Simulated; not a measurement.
# GeNH₂ (quartet): trial inputs and their diagnosis at distance Ge1–N2 = 2.061 Å

1 input is run for GeNH₂ (quartet) as typed; the log has to tell whether the result can be used and what must change.

Computed with an electronic-structure code, Gaussian basis. Level: the settings change from run to run.

## Step 1: What is computed

The geometry derives from a PBE0/def2-TZVP stationary point (not a proven minimum). One bond is set to the value named and the two fragments are kept rigid. No spin-orbit coupling is included. The filled d shell of Ge counts as core when cores are frozen.

4 atoms, charge 0, spin multiplicity 4.

Atoms are counted from 1 here; the program's logs count them from 0.

Bond lengths: Ge1–N2 2.061 Å, N2–H3 1.021 Å, N2–H4 1.021 Å. Angles: Ge1–N2–H3 125.6°, Ge1–N2–H4 125.6°, H3–N2–H4 108.9°.

## Step 2: Attempt 1

Input file in.yaml:

```yaml
crystal:
  periodic: [false, false, false]
  atoms:
    - {symbol: Ge, position_ang: [0.000000, 0.000000, 0.385955]}
    - {symbol: N, position_ang: [0.000000, 0.000000, -1.675045]}
    - {symbol: H, position_ang: [0.000000, 0.830871, -2.268961]}
    - {symbol: H, position_ang: [0.000000, -0.830871, -2.268961]}
basis:
  gaussian: {orbitals: STO-3G}
magnetization: {spin_polarized: false, initial_magnetization: 3}
correlation: {method: ccsd_t, frozen_orbitals: {Ge: 9}}
scf: {lower_state_search: light}
```

Run with:

```bash
$ dft run in.yaml --threads 1 --pin off --events-out ev --progress --plain --max-ram 2393MiB
```

The log of the run:

```text
Functional definition: HF
  name "HF"
  cite "Fock, Z. Phys. 61, 126 (1930) doi:10.1007/BF01340294"
  parent pbe
  exchange = exact_x
  correlation = 0
Error: "frozen_orbitals" has no count for N
```

Wall time 0.03 s (1 thread of Arm Neoverse V1, shared host).

What is wrong: The run was refused. The frozen-orbital counts are incomplete or too large. Cure: leave frozen_orbitals out, or give each element a count that its core has.

## Step 3: How the runs ended

```
attempt                   level    ended                                                  cause    time
      1  CCSD(T) on ROHF/STO-3G  refused  the frozen-orbital counts are incomplete or too large  0.03 s
```

1 refused.
